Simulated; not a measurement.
# BaTiO3 (R3m): convergence test of the plane-wave cutoff from a Python script

A script is to give a convergence test of the plane-wave cutoff; the system is BaTiO3 (R3m).

Computed with an electronic-structure code through its Python package. Level of theory: DFT r2SCAN, plane waves, PAW.

**1. The structure**

Symmetry: R3m, No. 160, trigonal system. Conventional cell: a = 5.655 Å, b = 5.655 Å, c = 6.955 Å, α = 90.00°, β = 90.00°, γ = 120.00°. Ba (site symmetry 3m) has 12 O at 2.79 to 2.89 Å as nearest neighbours. Ti (site symmetry 3m) has 6 O at 1.87 to 2.14 Å as nearest neighbours. O (site symmetry m) is surrounded by 2 Ti at 1.87 to 2.14 Å.

No structure file is read: the coordinates are typed or built in the script.

**2. The code**

The input, ecut.py:

```python
"""Cutoff test for BaTiO3."""

import warnings

import dft as az
import matplotlib.pyplot as plt
from pymatgen.core import Lattice, Structure
from pymatgen.io.ase import AseAtomsAdaptor


def main() -> None:
    warnings.simplefilter("ignore", az.DeckWarning)

    pmg_structure = Structure(
        Lattice([(2.827367, 1.632381, 2.318393), (-2.827367, 1.632381, 2.318393), (0.0, -3.264762, 2.318393)]),
        ["Ba", "Ti", "O", "O", "O"],
        [
            (0.0, 0.0, 0.0),
            (0.4845, 0.4845, 0.4845),
            (0.5086, 0.5086, 0.0175),
            (0.0175, 0.5086, 0.5086),
            (0.5086, 0.0175, 0.5086),
        ],
    )
    xtal = az.Crystal.from_ase(AseAtomsAdaptor.get_atoms(pmg_structure))

    base = xtal.calculation()
    base = base.kpoints(4, 4, 4)
    base = base.occupations("fixed")
    base = base.functional("r2scan")

    rows = []
    for value in [300, 400, 500, 600, 700, 800]:
        summary = base.basis(value).run(threads=1, backend="cpu").report
        rows.append((value, summary["free_energy_ev"] / len(summary["lattice"]["sites"]), summary["n_iterations"], summary["n_pw"]))

    print(" cutoff (eV)   F/atom (eV)    iterations   plane waves")
    for row in rows:
        print(f"{str(row[0]):>12s}  {row[1]:12.5f}  {row[2]:12d}  {row[3]:12d}")

    # the last row is the reference
    for row in rows[:-1]:
        shift = 1000 * (row[1] - rows[-1][1])
        print(f"{row[0]}: {shift:+.2f} meV/atom" + ("  (within 2 meV)" if abs(shift) < 2 else ""))
    plt.figure(figsize=(4.5, 3))
    plt.plot([str(row[0]) for row in rows], [1000 * (row[1] - rows[-1][1]) for row in rows], "o-")
    plt.xlabel("cutoff (eV)")
    plt.ylabel("F - F(last) (meV/atom)")
    plt.tight_layout()
    plt.savefig("ecut.png", dpi=100)


if __name__ == "__main__":
    main()
```

**3. The input behind the calls**

The package turns the script's settings into the engine's input (first run):

```yaml
crystal:
  lattice:
    - [2.827367, 1.632381, 2.318393]
    - [-2.827367, 1.632381, 2.318393]
    - [0.0, -3.264762, 2.318393]
  atoms:
    - { symbol: Ba, position: [0.0, 0.0, 0.0] }
    - { symbol: Ti, position: [0.48449999999999993, 0.4845, 0.4845] }
    - { symbol: O, position: [0.5086, 0.5086, 0.017499999999999984] }
    - { symbol: O, position: [0.01749999999999998, 0.5086, 0.5086] }
    - { symbol: O, position: [0.5086, 0.017499999999999995, 0.5086] }
basis:
  ecutwfc: 300.0
kpoints:
  mp_grid:
    grid: [4, 4, 4]
hamiltonian:
  xc: r2scan
scf:
  occupations:
    method: fixed
```

**4. The run**

Started as:

```bash
python ecut.py
```

The log of the run:

```text
 cutoff (eV)   F/atom (eV)    iterations   plane waves
         300   -2036.49024             7           745
         400   -2036.75913             7          1189
         500   -2036.76554             7          1647
         600   -2036.76737             7          2103
         700   -2036.76829             7          2723
         800   -2036.76864             7          3287
300: +278.40 meV/atom
400: +9.51 meV/atom
500: +3.10 meV/atom
600: +1.27 meV/atom  (within 2 meV)
700: +0.35 meV/atom  (within 2 meV)
```

It took 39 s on 1 thread of Arm Neoverse V1, shared host; peak memory 0.7 GiB.

**5. Inputs of later runs**

The engine's inputs for some of the other runs:

Run 2, against run 1:

```diff
@@ -13 +13 @@
-  ecutwfc: 300.0
+  ecutwfc: 400.0
```

Run 5, against run 1:

```diff
@@ -13 +13 @@
-  ecutwfc: 300.0
+  ecutwfc: 700.0
```

Run 6, against run 1:

```diff
@@ -13 +13 @@
-  ecutwfc: 300.0
+  ecutwfc: 800.0
```

**6. The engine's runs**

From the records of these 6 runs:

| run | cutoff (eV) | energy from run 6 (meV/atom) | gap on the mesh (eV) | SCF cycles | CPU time (s) |
| --- | --- | --- | --- | --- | --- |
| 1 | 300 | 278.40 | 2.75 | 7 | 2.9 |
| 2 | 400 | 9.51 | 2.80 | 7 | 4.2 |
| 3 | 500 | 3.10 | 2.80 | 7 | 5 |
| 4 | 600 | 1.27 | 2.80 | 7 | 5.8 |
| 5 | 700 | 0.35 | 2.80 | 7 | 8.1 |
| 6 | 800 | 0.00 | 2.80 | 7 | 10 |

**7. Outcome**

| quantity | value |
| --- | --- |
| runs compared | 6 |
| last run but one, from the last | +0.35 meV/atom |
| within 5 meV/atom of the last run from | 500 |

In words: Runs 1, 2: each has a cutoff under the recommended one, so what rests on them isn't a property of the system. From 600 eV on it stays within 2 meV an atom of the value at 800 eV; the first row (300 eV) is off by 278.4 meV and the last but one by 0.35 meV. The energy falls steadily, as expected when plane waves are added. The last run costs about 3.6 times the first. Caveats:
- No spin polarisation was allowed.
- Shifts are counted from the last row, which is itself no proven limit.
